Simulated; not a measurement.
**CH4AlOS radical: a spread of methods and bases**

Aim: run CH4AlOS radical under a spread of inputs, and see what each costs and gives.

Method: the settings change from run to run; program: unnamed code, Gaussian basis.

### 1 The geometry

The structure was relaxed beforehand with PBE0-D4 in a triple-zeta def2 set.

SMILES `C[O][Al][SH]`, 8 atoms, charge 0, spin multiplicity 2.

Atoms are counted from 1 here; the program's logs count them from 0.

Bond lengths: C1–O2 1.399 Å, C1–H5 1.095 Å, C1–H6 1.097 Å, C1–H7 1.095 Å, O2–Al3 1.681 Å, Al3–S4 2.211 Å, S4–H8 1.343 Å. Angles: O2–C1–H5 110.0°, O2–C1–H6 112.4°, O2–C1–H7 110.0°, H5–C1–H6 108.1°, H5–C1–H7 108.0°, H6–C1–H7 108.1°, C1–O2–Al3 138.7°, O2–Al3–S4 117.4°, Al3–S4–H8 93.1°.

### 2 r2SCAN0/cc-pVTZ

Set apart from the defaults: D3(BJ) dispersion, relativity set to none.

in.yaml reads:

```yaml
crystal:
  periodic: [false, false, false]
  atoms:
    - {symbol: C, position_ang: [0.012681, 1.389883, 0.390136]}
    - {symbol: O, position_ang: [0.731437, 0.585062, -0.499891]}
    - {symbol: Al, position_ang: [0.776725, -1.019627, -0.998362]}
    - {symbol: S, position_ang: [-0.666064, -2.414810, -0.070997]}
    - {symbol: H, position_ang: [-0.477118, 2.204065, -0.153458]}
    - {symbol: H, position_ang: [-0.758239, 0.828792, 0.931872]}
    - {symbol: H, position_ang: [0.691386, 1.833407, 1.125681]}
    - {symbol: H, position_ang: [-0.218708, -3.463872, -0.780782]}
basis:
  gaussian: {orbitals: cc-pVTZ}
magnetization: {spin_polarized: true, initial_magnetization: 1}
hamiltonian: {xc: {name: r2SCAN0}, dispersion: d3bj, pseudopotentials: {relativity: none}}
```

Launch:

```
> dft run in.yaml --threads 4 --pin off --events-out ev --progress --plain --max-ram 10444MiB
```

The log of the run:

```text
Warning: the engine holds no damping parameters fitted to this dispersion correction and functional, so the run takes those fitted to r2scan0 beside the three-body term, which d3bj leaves out (hamiltonian.dispersion, under Limitations)
Functional definition: r2SCAN0
  name "r2SCAN0"
  cite "Bursch, Neugebauer, Ehlert & Grimme, J. Chem. Phys. 156, 134105 (2022) doi:10.1063/5.0086040"
  cite "Furness, Kaplan, Ning, Perdew & Sun, J. Phys. Chem. Lett. 11, 8208 (2020) doi:10.1021/acs.jpclett.0c02405"
  cite "Furness, Kaplan, Ning, Perdew & Sun, J. Phys. Chem. Lett. 11, 9248 (2020) doi:10.1021/acs.jpclett.0c03077"
  parent r2scan
  parameter a = 0.25
  parameter k0 = 0.174
  parameter k1 = 0.065
  parameter a1 = 4.9479
  exchange = (1 - a)*r2scan_x(k0 = k0, k1 = k1, a1 = a1) + a*exact_x
  correlation = r2scan_c
1149 factors; their error is unknown
mean field evaluation 1: about -20574.8580 eV, gradient 3.9e1 eV
mean field evaluation 2: about -20556.0511 eV, gradient 7.7e1 eV
mean field evaluation 4: about -20580.8869 eV, gradient 4.4e0 eV
mean field evaluation 8: about -20580.9707 eV, gradient 8.9e-2 eV
mean field evaluation 16: about -20580.9950 eV, gradient 4.9e-4 eV
mean field -20580.99498384 eV, -756.3376153567 hartree, gradient 7.6e-5 eV, S^2 0.753775; 0 other end points of the search recorded, 0 dependent functions left out
reference -20580.99499651 eV, -756.3376158222 hartree; 24, 23 occupied and 160, 161 virtual orbitals, 1149 factors
Total energy: -20581.04923539 eV, -756.3396090642 hartree
```

Wall time 7.5 s (4 threads of Arm Neoverse V1, shared host); peak memory 0.56 GiB.

⟨S²⟩ 0.754.

### 3 LC-wPBE/6-31G

This run has charge +1, multiplicity 1.

in.yaml, as its differences from that of step 2:

```diff
@@ -12,4 +12,5 @@
 basis:
-  gaussian: {orbitals: cc-pVTZ}
-magnetization: {spin_polarized: true, initial_magnetization: 1}
-hamiltonian: {xc: {name: r2SCAN0}, dispersion: d3bj, pseudopotentials: {relativity: none}}
+  gaussian: {orbitals: 6-31G}
+total_charge: 1
+hamiltonian: {xc: {name: LC-wPBE}}
+output: {forces: true}
```

Launched as before.

The log of the run (excerpt; [...] marks lines left out):

```text
Functional definition: LC-wPBE
  name "LC-wPBE"
  cite "Vydrov & Scuseria, J. Chem. Phys. 125, 234109 (2006) doi:10.1063/1.2409292"
  cite "Heyd & Scuseria, J. Chem. Phys. 120, 7274 (2004) doi:10.1063/1.1668634"
  cite "Ernzerhof & Perdew, J. Chem. Phys. 109, 3313 (1998) doi:10.1063/1.476928"
  cite "Perdew, Burke & Ernzerhof, Phys. Rev. Lett. 77, 3865 (1996) doi:10.1103/PhysRevLett.77.3865"
  parent pbe
[...]
609 factors; integrals over basis functions are off by at most 2.7e-4 eV
302 factors; integrals over basis functions are off by at most 1.2e-5 eV
[...]
mean field -20563.27066596 eV, -755.6862586886 hartree, gradient 2.9e-5 eV, S^2 0.000000; 0 other end points of the search recorded, 0 dependent functions left out
[...]
reference -20563.27066597 eV, -755.6862586888 hartree; 23, 23 occupied and 29, 29 virtual orbitals, 609 factors
Total energy: -20563.27066597 eV, -755.6862586888 hartree
Atom 0 at     0.012681     1.389883     0.390136 Å, force    -0.777625     1.681774     1.195287 eV/Å
Atom 1 at     0.731437     0.585062    -0.499891 Å, force     0.954720    -1.987590    -1.443091 eV/Å
Atom 2 at     0.776725    -1.019627    -0.998362 Å, force    -0.855359     1.491603     1.210115 eV/Å
Atom 3 at    -0.666064    -2.414810    -0.070997 Å, force     0.667991     0.112094    -0.581397 eV/Å
Atom 4 at    -0.477118     2.204065    -0.153458 Å, force     0.143268    -0.137312    -0.015388 eV/Å
Atom 5 at    -0.758239     0.828792     0.931872 Å, force     0.102646    -0.078602    -0.117222 eV/Å
Atom 6 at     0.691386     1.833407     1.125681 Å, force    -0.004330    -0.090332    -0.178047 eV/Å
Atom 7 at    -0.218708    -3.463872    -0.780782 Å, force    -0.231310    -0.991637    -0.070258 eV/Å
Dipole moment:     0.642736    -0.538651    -0.743342 e Å
```

Wall time 0.9 s (4 threads of Arm Neoverse V1, shared host).

Largest force 2.635 eV/Å.

### 4 revPBE0/aug-cc-pVTZ

Set apart from the defaults: a grid of angular degree 47, D3(BJ) dispersion, the search for lower states set to light.

in.yaml, as its differences from that of step 3:

```diff
@@ -12,5 +12,6 @@
 basis:
-  gaussian: {orbitals: 6-31G}
-total_charge: 1
-hamiltonian: {xc: {name: LC-wPBE}}
+  gaussian: {orbitals: aug-cc-pVTZ, final_grid: {core_spheres: 20, valence_spheres: 16, degree: 47}}
+magnetization: {spin_polarized: true, initial_magnetization: 1}
+hamiltonian: {xc: {name: revPBE0}, dispersion: d3bj}
+scf: {lower_state_search: light}
 output: {forces: true}
```

Launched as before.

The log of the run (excerpt; [...] marks lines left out):

```text
Functional definition: revPBE0
  name "revPBE0"
  cite "Zhang & Yang, Phys. Rev. Lett. 80, 890 (1998) doi:10.1103/PhysRevLett.80.890"
  cite "Adamo & Barone, J. Chem. Phys. 110, 6158 (1999) doi:10.1063/1.478522"
  cite "Perdew, Burke & Ernzerhof, Phys. Rev. Lett. 77, 3865 (1996) doi:10.1103/PhysRevLett.77.3865"
[...]
1387 factors; their error is unknown
[...]
mean field -20580.13693330 eV, -756.3060825809 hartree, gradient 3.8e-5 eV, S^2 0.752996; 0 other end points of the search recorded, 0 dependent functions left out
[...]
reference -20580.13699432 eV, -756.3060848234 hartree; 24, 23 occupied and 260, 261 virtual orbitals, 1387 factors
Total energy: -20580.47998462 eV, -756.3186894843 hartree
Atom 0 at     0.012681     1.389883     0.390136 Å, force    -0.091370     0.108550     0.116149 eV/Å
Atom 1 at     0.731437     0.585062    -0.499891 Å, force     0.081137     0.237979    -0.006489 eV/Å
Atom 2 at     0.776725    -1.019627    -0.998362 Å, force     0.093897    -0.222258    -0.149700 eV/Å
Atom 3 at    -0.666064    -2.414810    -0.070997 Å, force    -0.099014    -0.047215     0.077533 eV/Å
Atom 4 at    -0.477118     2.204065    -0.153458 Å, force     0.004713    -0.010776     0.003483 eV/Å
Atom 5 at    -0.758239     0.828792     0.931872 Å, force     0.010121    -0.003721    -0.010599 eV/Å
Atom 6 at     0.691386     1.833407     1.125681 Å, force    -0.006006    -0.007575    -0.008673 eV/Å
Atom 7 at    -0.218708    -3.463872    -0.780782 Å, force     0.006522    -0.054984    -0.021705 eV/Å
Dipole moment:     0.080004     0.008231    -0.070894 e Å
```

It took 15 s on 4 threads of Arm Neoverse V1, shared host; peak memory 1.1 GiB.

Largest force 0.284 eV/Å, dipole 0.51 D, ⟨S²⟩ 0.753.

### 5 revPBE0/6-31G

Options: charge +1, multiplicity 1, a point charge of 0.50 e beside it, D4 dispersion, high accuracy.

in.yaml, as its differences from that of step 4:

```diff
@@ -12,6 +12,6 @@
 basis:
-  gaussian: {orbitals: aug-cc-pVTZ, final_grid: {core_spheres: 20, valence_spheres: 16, degree: 47}}
-magnetization: {spin_polarized: true, initial_magnetization: 1}
-hamiltonian: {xc: {name: revPBE0}, dispersion: d3bj}
-scf: {lower_state_search: light}
+  gaussian: {orbitals: 6-31G, point_charges: [{charge: 0.50, position_ang: [5.228, -0.785, 0.973]}]}
+total_charge: 1
+hamiltonian: {xc: {name: revPBE0}, dispersion: d4}
+accuracy: high
 output: {forces: true}
```

Launched as before.

The log of the run (excerpt; [...] marks lines left out):

```text
Functional definition: revPBE0
  name "revPBE0"
  cite "Zhang & Yang, Phys. Rev. Lett. 80, 890 (1998) doi:10.1103/PhysRevLett.80.890"
  cite "Adamo & Barone, J. Chem. Phys. 110, 6158 (1999) doi:10.1063/1.478522"
  cite "Perdew, Burke & Ernzerhof, Phys. Rev. Lett. 77, 3865 (1996) doi:10.1103/PhysRevLett.77.3865"
[...]
1256 factors; integrals over basis functions are off by at most 4.2e-9 eV
[...]
mean field -20565.15149078 eV, -755.7553777258 hartree, gradient 3.7e-8 eV, S^2 0.000000; 0 other end points of the search recorded, 0 dependent functions left out
[...]
reference -20565.15149397 eV, -755.7553778429 hartree; 23, 23 occupied and 29, 29 virtual orbitals, 1256 factors
Total energy: -20565.49273328 eV, -755.7679181566 hartree
Atom 0 at     0.012681     1.389883     0.390136 Å, force    -0.925734     1.762513     1.361429 eV/Å
Atom 1 at     0.731437     0.585062    -0.499891 Å, force     1.135019    -1.726525    -1.398342 eV/Å
Atom 2 at     0.776725    -1.019627    -0.998362 Å, force    -0.838902     1.175047     0.630291 eV/Å
Atom 3 at    -0.666064    -2.414810    -0.070997 Å, force     0.326431     0.150756    -0.194051 eV/Å
Atom 4 at    -0.477118     2.204065    -0.153458 Å, force     0.126695    -0.086126    -0.071193 eV/Å
Atom 5 at    -0.758239     0.828792     0.931872 Å, force     0.055426    -0.112266    -0.085022 eV/Å
Atom 6 at     0.691386     1.833407     1.125681 Å, force     0.031631    -0.033718    -0.120370 eV/Å
Atom 7 at    -0.218708    -3.463872    -0.780782 Å, force    -0.146129    -1.171387    -0.240534 eV/Å
Dipole moment:     0.446362    -0.554464    -0.668760 e Å
```

Wall time 2.4 s (4 threads of Arm Neoverse V1, shared host).

Largest force 2.495 eV/Å.

### 6 revPBE/def2-TZVPP

This run has charge -1, multiplicity 1, high accuracy, the search for lower states set to off.

in.yaml, as its differences from that of step 5:

```diff
@@ -12,6 +12,7 @@
 basis:
-  gaussian: {orbitals: 6-31G, point_charges: [{charge: 0.50, position_ang: [5.228, -0.785, 0.973]}]}
-total_charge: 1
-hamiltonian: {xc: {name: revPBE0}, dispersion: d4}
+  gaussian: {orbitals: def2-TZVPP}
+total_charge: -1
+hamiltonian: {xc: {name: revPBE}}
 accuracy: high
+scf: {lower_state_search: off}
 output: {forces: true}
```

Launched as before.

The log of the run (excerpt; [...] marks lines left out):

```text
Functional definition: revPBE
  name "revPBE"
  cite "Zhang & Yang, Phys. Rev. Lett. 80, 890 (1998) doi:10.1103/PhysRevLett.80.890"
  cite "Perdew, Burke & Ernzerhof, Phys. Rev. Lett. 77, 3865 (1996) doi:10.1103/PhysRevLett.77.3865"
[...]
3489 factors; integrals over basis functions are off by at most 2.7e-8 eV
[...]
mean field -20581.20323157 eV, -756.3452683197 hartree, gradient 6.2e-8 eV, S^2 0.000000; 0 other end points of the search recorded, 0 dependent functions left out
[...]
reference -20581.20323607 eV, -756.3452684849 hartree; 24, 24 occupied and 178, 178 virtual orbitals, 3489 factors
Total energy: -20581.20323607 eV, -756.3452684849 hartree
Atom 0 at     0.012681     1.389883     0.390136 Å, force     0.142721    -0.213987    -0.191267 eV/Å
Atom 1 at     0.731437     0.585062    -0.499891 Å, force    -0.333074     1.858009     0.834760 eV/Å
Atom 2 at     0.776725    -1.019627    -0.998362 Å, force     2.115937    -1.501193    -2.370313 eV/Å
Atom 3 at    -0.666064    -2.414810    -0.070997 Å, force    -1.664535    -0.799525     1.300740 eV/Å
Atom 4 at    -0.477118     2.204065    -0.153458 Å, force    -0.269805     0.413751    -0.095507 eV/Å
Atom 5 at    -0.758239     0.828792     0.931872 Å, force    -0.319083    -0.087970     0.265751 eV/Å
Atom 6 at     0.691386     1.833407     1.125681 Å, force     0.169550     0.273883     0.385029 eV/Å
Atom 7 at    -0.218708    -3.463872    -0.780782 Å, force     0.158290     0.057031    -0.129194 eV/Å
Dipole moment:    -0.563665     0.484274     0.655691 e Å
Checks for a lower state left out: stability, starts, cluster_reference, orbital_swaps, neighbouring_geometries, increment
```

Wall time 8.5 s (4 threads of Arm Neoverse V1, shared host); peak memory 0.69 GiB.

Largest force 3.514 eV/Å.

(Continued in part 2 of 2.)
